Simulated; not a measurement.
# Ti3AlC2: optical response, part 2 of 2

This session takes Ti3AlC2 and sets out to get the dielectric function, derive Seebeck coefficients and conductivity over τ and compute the clamped-ion elastic constants.

DFT PBEsol, scalar-relativistic, plane waves, PAW. Earlier steps stand in the parts before.

**3. States by energy, for transport**

The COD entry's cell or inner coordinates are ideal or old and differ from later refinements, so a difference from it is no clean test against experiment.

Contents of input.yaml:

```yaml
crystal:
  lattice:
    - [3.0504813052, 0.0, 0.0]
    - [-1.5252406526, 2.641794304, 0.0]
    - [0.0, 0.0, 18.5134306367]
  atoms:
    - { symbol: Ti, position: [0.0, 0.0, 0.0] }
    - { symbol: Ti, position: [0.0, 0.0, 0.5] }
    - { symbol: Ti, position: [0.3333333333, 0.6666666667, 0.126897382] }
    - { symbol: Ti, position: [0.6666666667, 0.3333333333, 0.626897382] }
    - { symbol: Ti, position: [0.3333333333, 0.6666666667, 0.373102618] }
    - { symbol: Ti, position: [0.6666666667, 0.3333333333, 0.873102618] }
    - { symbol: Al, position: [0.0, 0.0, 0.25] }
    - { symbol: Al, position: [0.0, 0.0, 0.75] }
    - { symbol: C, position: [0.3333333333, 0.6666666667, 0.56912789] }
    - { symbol: C, position: [0.6666666667, 0.3333333333, 0.06912789] }
    - { symbol: C, position: [0.3333333333, 0.6666666667, 0.93087211] }
    - { symbol: C, position: [0.6666666667, 0.3333333333, 0.43087211] }
basis:
  ecutwfc: 420
kpoints:
  mp_grid: { grid: [12, 12, 2] }
hamiltonian:
  xc: pbesol
scf:
  occupations: { method: fermi_dirac, width: 0.15 }
output:
  eigenvalues: true
  states_by_energy: {}
checkpoint:
  read: start.run
  write: ck
  compress: false
  write_wavefunctions: false
  write_every: 100000
```

The run is started by

```sh
$ dft run input.yaml --threads 4 --pin off --max-ram 12288MiB --backend cpu --events-out ev --progress --plain --runs-dir out
```

Standard output:

```text
Warning: checkpoint.read: basis.xc_grid differs: saved 2, current 1 (points along each axis for each point of the dense box; where the key is left out runs that use forces, runs that use the stress, dielectric runs by a finite field, finite-displacement phonons, runs of phonons.displacement_patterns under a GGA or a meta-GGA, phonons by method: dfpt, dielectric runs by the response, runs on support functions, runs on PAW files under a meta-GGA or a hybrid on one, runs at kind: all_electron or under a hybrid on a GGA, runs under a text's formulas of a gradient, and runs on PAW files that evaluate rPW86 or Becke's exchange or LYP's correlation can take a finer level, which can go by the root key accuracy; a number is taken as typed: the saved number, typed, holds this deck to the state's level, where the deck is accepted there); the SCF iterates at this deck's level from the saved density; a trajectory continued from that state goes on on another energy surface; basis.xc_grid: 2, typed and accepted, keeps it on the saved one
Warning: RAYON_NUM_THREADS=4 ignored (pool sized by the plan → 4); use --threads N
band count auto-derived: 61 (N_el = 94.0; filled up to band 47; 59 by the electrons, moments and atoms)
Engine: dft, x86_64-unknown-linux-gnu
Pseudopotentials: kind: paw
Pseudopotential: Ti, paw, valence charge 12, recommended cutoff 420 eV (normal), Ti.paw
Pseudopotential: Al, paw, valence charge 3, recommended cutoff 420 eV (normal), Al.paw
Pseudopotential: C, paw, valence charge 4, recommended cutoff 420 eV (normal), C.paw
Functional definition: PBEsol
  exchange = pbesol_x
  correlation = pbesol_c
Crystal: 12 atoms, lattice volume = 149.195 Å³
Basis set: ecut = 420 eV, 2881 PW (Γ)
Bands: 61, of which v1, the nominal top of the filled ones, is band 47 counted from 1 (46 counted from 0)
Symmetry: 24 space group operations
Space group: P63/mmc (ITA 194), of the structure as read, at distance tolerance 5.3e-5 Å
k-points: 38 of 288
Non-local potential: Ti, projectors of the file, l = 0: 3, l = 1: 2, l = 2: 3, l = 3: 1
Non-local potential: Al, projectors of the file, l = 0: 2, l = 1: 2, l = 2: 1
Non-local potential: C, projectors of the file, l = 0: 2, l = 1: 2, l = 2: 1
PAW form: soft (Blöchl's): semilocal exchange-correlation on the pseudo side does not see the compensation charge
PAW frozen core: Ti, regenerated for the run's functional, and the local potential with it (the file was generated under x = pbe(κ = 0.804, μ = 0.2195149727645171), c = pbe(β = 0.06672455060314922))
PAW frozen core: Al, regenerated for the run's functional, and the local potential with it (the file was generated under x = pbe(κ = 0.804, μ = 0.2195149727645171), c = pbe(β = 0.06672455060314922))
PAW frozen core: C, regenerated for the run's functional, and the local potential with it (the file was generated under x = pbe(κ = 0.804, μ = 0.2195149727645171), c = pbe(β = 0.06672455060314922))
PAW one-centre angular grid: Ti, 590 points (default); XC on 64 Gauss nodes
PAW one-centre angular grid: Al, 110 points (default); XC on 64 Gauss nodes
PAW one-centre angular grid: C, 110 points (default); XC on 64 Gauss nodes
Initial density: read from a saved state, or passed on in memory by an earlier SCF of this step, an earlier step, the calling program or the single point that the run made first
Initial wavefunctions: pseudopotential atomic-orbital guess
Functional: x = pbesol(κ = 0.804, μ = 0.12345679012345678), c = pbesol(β = 0.046)
iter 1 solved again at ethr=5.78e-8 eV; its pass at ethr=3.10e-3 eV (dr2=5.44e-5 eV) is discarded
SCF iter   1: F=—  HF=-16889.433558 eV  |F-HF|=—  |Δ(HF+E_count)|=         —  Δρ=3.68e-7  dr2=4.24e-10  ethr=5.78e-8  ⟨swp⟩=3.2  Hψ=14383  notcnv=0
eigensolver tolerance schedule: the retry pair's looser diagonalisation over-reported the residual by 128250.65 of it (diagonalisation noise at an unbounded share of the residual, at the tolerance the schedule requests for it); recorded, not acted on — ethr = c·dr2/N_el stays at c = 1.0e-1
preconditioner: auto → Kerker (q_TF=auto, 2.526 Å⁻¹)  [metal: Δε(μ)=0.006 eV  Ē_g=6.135 eV  σ=0.150 eV  W_gap=0.01  n_scr=44 (ndim 8)  ℏωp=20.6 eV  f_vac=0.000  D(μ)=3.89/eV (n_scr^D=12)]
iter 2 did not close the SCF: its close was put off for the readings that it lacked (scf_convergence_deferred on its scf_iter line)
SCF iter   2: F=-16889.433558 eV  HF=-16889.433558 eV  |F-HF|=8.73e-11  |Δ(HF+E_count)|=   1.18e-8  Δρ=1.99e-7  dr2=1.15e-10  ethr=1.00e-12  ⟨swp⟩=3.8  Hψ=5396  notcnv=0
iter 3 did not close the SCF: its close was put off for the readings that it lacked (scf_convergence_deferred on its scf_iter line)
SCF iter   3: F=-16889.433558 eV  HF=-16889.433558 eV  |F-HF|=2.55e-11  |Δ(HF+E_count)|=    0.00e0  Δρ=1.02e-7  dr2=3.97e-11  ethr=1.00e-12  ⟨swp⟩=1.0  Hψ=2318  notcnv=0
iter 4 did not close the SCF: its close was put off for the readings that it lacked (scf_convergence_deferred on its scf_iter line)
SCF iter   4: F=-16889.433558 eV  HF=-16889.433558 eV  |F-HF|=0.00e0  |Δ(HF+E_count)|=  7.28e-12  Δρ=2.85e-8  dr2=1.60e-12  ethr=1.00e-12  ⟨swp⟩=1.0  Hψ=2318  notcnv=0
iter 5 did not close the SCF: its close was put off for the readings that it lacked (scf_convergence_deferred on its scf_iter line)
SCF iter   5: F=-16889.433558 eV  HF=-16889.433558 eV  |F-HF|=7.28e-12  |Δ(HF+E_count)|=  7.28e-12  Δρ=1.29e-8  dr2=2.63e-13  ethr=1.00e-12  ⟨swp⟩=1.0  Hψ=2318  notcnv=0
SCF iter   6: F=-16889.433558 eV  HF=-16889.433558 eV  |F-HF|=3.64e-12  |Δ(HF+E_count)|=  3.64e-12  Δρ=7.49e-9  dr2=1.02e-13  ethr=1.00e-12  ⟨swp⟩=2.0  Hψ=5432  notcnv=0
SCF 1 converged in 6 iterations: F = -16889.433558 eV  dr2 = 1.02e-13
NSCF: frozen V_eff on 8 k-points
SCF converged after 6 iterations
Free energy (F): -16889.433558 eV
Harris-Foulkes:  -16889.433558 eV  (|F-HF|=3.64e-12)
Internal energy: -16889.138312 eV  (E = F + TS)
E sigma→0 (E₀):  -16889.285935 eV
Entropy (-TS):   -0.295246 eV (-24.604 meV/atom)
Fermi energy:    12.529952 eV
--- Per-component energies (eV) ---
  E_band       = -854.583987
  E_kinetic    = 2046.342445
  E_local      = -8787.963912  (includes V_loc(G=0)·N_el)
  E_nonlocal   = 173.142116
  E_hartree    = 3901.041284
  E_xc         = -860.038112
  E_vxc        = -1038.353584  (∫ρ·V_xc dr)
  E_paw        = -7420.763016  (= ΣΔE_a)
  E_vpaw       = -1049.834334  (= ΣTr[D̂ρ^β])
  E_aug_tail   = 0.000728  (compensation charges beyond the density's cutoff)
  E_ewald      = -5941.858832
  E_core_change = 0.958986  (= ΣΔE_core)
  E_smearing   = -0.295246  (= −TS)
  E_closure    = 0.000000  (closes the sum)
  Σ components = -16889.433558   (vs F -16889.433558, Δ=0.00e0)
--- Band table (eV; the first three rows and the last of 38) ---
  k-point 0: bands = ["-43.7135", "-43.7135", "-43.6642", "-43.6641", "-43.6244", "-43.6243", "-20.3911", "-20.3900", "-20.1436", "-20.1411", "-19.8879", "-19.8879", "-19.8879", "-19.8879", "-19.8851", "-19.8838", "-19.8489", "-19.8489", "-19.8489", "-19.8489", "-19.8263", "-19.8263", "-19.8262", "-19.8262", "0.6940", "0.7224", "2.1541", "2.2490", "4.7586", "5.0265", "6.8661", "7.4081", "9.0760", "9.7893", "9.7893", "9.7906", "9.7906", "9.9584", "10.7312", "11.0503", "11.0503", "11.0544", "11.0544", "11.4227", "13.1536", "13.2597", "13.2597", "13.2693", "13.2693", "13.2780", "14.3457", "14.3457", "14.3668", "14.3668", "14.3974", "14.3974", "14.4418", "14.4418", "15.4034", "15.4034", "15.4392"]
  k-point 1: bands = ["-43.7135", "-43.7135", "-43.6641", "-43.6641", "-43.6244", "-43.6244", "-20.3905", "-20.3905", "-20.1424", "-20.1424", "-19.8879", "-19.8879", "-19.8879", "-19.8879", "-19.8845", "-19.8845", "-19.8489", "-19.8489", "-19.8489", "-19.8489", "-19.8263", "-19.8263", "-19.8263", "-19.8263", "0.7079", "0.7079", "2.2009", "2.2009", "4.8848", "4.8848", "7.1215", "7.1215", "9.4697", "9.4697", "9.7899", "9.7899", "9.7899", "9.7899", "11.0522", "11.0522", "11.0522", "11.0522", "11.1438", "11.1438", "13.2205", "13.2205", "13.2645", "13.2645", "13.2645", "13.2645", "14.3545", "14.3545", "14.3545", "14.3545", "14.4211", "14.4211", "14.4211", "14.4211", "15.4216", "15.4216", "15.4216"]
  k-point 2: bands = ["-43.7087", "-43.7087", "-43.6607", "-43.6606", "-43.6222", "-43.6222", "-20.3810", "-20.3799", "-20.1453", "-20.1430", "-19.9164", "-19.9161", "-19.9010", "-19.9002", "-19.8982", "-19.8982", "-19.8593", "-19.8589", "-19.8550", "-19.8549", "-19.8472", "-19.8470", "-19.8281", "-19.8281", "0.8171", "0.8435", "2.2197", "2.3028", "4.8951", "5.1262", "7.0264", "7.5390", "8.9184", "9.5366", "9.8369", "9.8382", "9.9013", "10.1429", "10.4185", "10.7578", "11.0209", "11.0246", "11.1060", "11.4374", "13.0403", "13.0700", "13.1579", "13.3442", "13.3546", "13.3673", "13.9496", "14.0638", "14.1828", "14.2197", "14.4805", "14.5782", "14.5837", "14.6187", "15.3637", "15.4056", "15.4348"]
  k-point 37: bands = ["-43.6144", "-43.6144", "-43.6055", "-43.6055", "-43.6055", "-43.6055", "-20.2485", "-20.2485", "-20.2483", "-20.2483", "-20.2328", "-20.2328", "-20.1187", "-20.1187", "-20.1185", "-20.1185", "-20.1025", "-20.1025", "-19.9780", "-19.9780", "-19.9772", "-19.9772", "-19.9193", "-19.9193", "3.0403", "3.0403", "3.0404", "3.0404", "8.1109", "8.1109", "8.7756", "8.7756", "8.8417", "8.8417", "9.2638", "9.2638", "9.7863", "9.7863", "9.9516", "9.9516", "10.3059", "10.3059", "11.1599", "11.1599", "11.3552", "11.3552", "11.7728", "11.7728", "12.8873", "12.8873", "14.4933", "14.4933", "14.5332", "14.5332", "14.9806", "14.9806", "15.2358", "15.2358", "15.4163", "15.4163", "15.8534"]
```

It took 12 min on 4 threads of Intel Xeon Platinum 8488C (Sapphire Rapids), shared host; peak memory 2 GiB.

From states_by_energy.tsv, Boltzmann transport with a constant relaxation time and rigid bands; the chemical potential follows from the electron count.

| T (K) | S xx, yy, zz (μV/K) | σ/τ xx, yy, zz (10²⁰/(Ω·m·s)) | plasma energy (eV) |
| --- | --- | --- | --- |
| 300 | 14.6, 14.6, -6.0 | 3.1, 3.1, 0.6 | 3.86, 3.86, 1.67 |
| 600 | 23.1, 23.1, -11.0 | 3.1, 3.1, 0.6 | 3.88, 3.88, 1.74 |
| 900 | 28.3, 28.3, -17.1 | 3.1, 3.1, 0.7 | 3.90, 3.90, 1.82 |

**4. Elastic constants, atoms clamped**

Edit input.yaml of step 3 so:

```diff
@@ -27,9 +27,8 @@
 output:
+  forces: true
+  stress: true
   eigenvalues: true
-  states_by_energy: {}
-checkpoint:
-  read: start.run
-  write: ck
-  compress: false
-  write_wavefunctions: false
-  write_every: 100000
+elastic:
+  mode: clamped_ion
+  amplitude: 0.005
+  stencil: two_point
```

The run is started by

```sh
$ dft run input.yaml --threads 4 --pin off --max-ram 12288MiB --backend cpu --events-out ev --progress --plain --runs-dir out
```

Standard output, cut to the lines that bear on the results:

```text
Warning: RAYON_NUM_THREADS=4 ignored (pool sized by the plan → 4); use --threads N
band count auto-derived: 65 (N_el = 94.0; filled up to band 47; 59 by the electrons, moments and atoms)
[...]
[... 5 set-up lines as earlier in the session ...]
[...]
Crystal: 12 atoms, lattice volume = 149.195 Å³
Basis set: ecut = 420 eV, 2881 PW (Γ), exchange–correlation on 48×48×250 points (8 copies of the dense FFT grid, shifted against one another)
Bands: 65, of which v1, the nominal top of the filled ones, is band 47 counted from 1 (46 counted from 0)
[... 1 set-up line as earlier in the session ...]
[...]
  mechanically stable: yes (min eigenvalue of sym C = 149.73 GPa)
  strain η (Voigt 11):  stress-route row diagonal C_11 = 389.64 GPa, energy-path curvature d²(F+E_count+ΔE)/dδ²/Ω₀ = 389.61 GPa
         δ    σ_11 (GPa)             F (eV)   n_scf  n_hpsi   n_pw
    -5.000e-3      -1.9807      -16889.4290049      10  100946   2933
     5.000e-3       1.9157      -16889.4291153       8   83884   2956
  strain η (Voigt 33):  stress-route row diagonal C_33 = 378.81 GPa, energy-path curvature d²(F+E_count+ΔE)/dδ²/Ω₀ = 378.88 GPa
         δ    σ_33 (GPa)             F (eV)   n_scf  n_hpsi   n_pw
    -5.000e-3      -1.9138      -16889.4292098      11   48751   2925
     5.000e-3       1.8743      -16889.4292269       8   35528   2956
  strain η (Voigt 23):  stress-route row diagonal C_44 = 170.48 GPa, energy-path curvature d²(F+E_count+ΔE)/dδ²/Ω₀ = 170.51 GPa
         δ    σ_23 (GPa)             F (eV)   n_scf  n_hpsi   n_pw
    -5.000e-3      -0.8524      -16889.4316222      10   98199   2940
     5.000e-3       0.8524      -16889.4316222       9   94788   2940
```

Run time: 82 s. Hardware: 4 threads of Intel Xeon Platinum 8488C (Sapphire Rapids), shared host; peak memory 1.1 GiB.

Young's modulus by Cartesian direction:

| direction | E (GPa) |
| --- | --- |
| (1, 0, 0) | 350 |
| (0, 1, 0) | 350 |
| (0, 0, 1) | 333 |
| (1, 1, 0) | 350 |
| (1, 0, 1) | 384 |
| (0, 1, 1) | 384 |
| (1, 1, 1) | 382 |

**5. Summary of results**

This closing draws on all 2 parts.

| quantity | value |
| --- | --- |
| highest peak of ε₂ (z) above 0.3 eV | 33.4 at 0.4 eV |
| reflectivity at 2.2 eV (z) | 0.45 |
| plasma energy from the transport run at 300 K | 3.86, 1.67 eV |
| states at the chemical potential | 3.71 per eV per cell |
| C11, C12, C44 (clamped-ion) | 390, 90, 170 GPa |
| C33, C13, C66 (clamped-ion) | 379, 104, 150 GPa |
| B, G, E (Hill) (clamped-ion) | 195, 155, 367 GPa |
| Poisson ratio (clamped-ion) | 0.19 |

The conductivity over τ varies by a factor of 5.4 between the axes. κe/(σT) is 2.47×10⁻⁸ W·Ω/K², against 2.44 for the Wiedemann–Franz law. Clamped-ion constants carry the atoms along with the strain; in a stable structure internal relaxation can only soften them. In a metal such response values depend on mesh and smearing, which were not converged here.
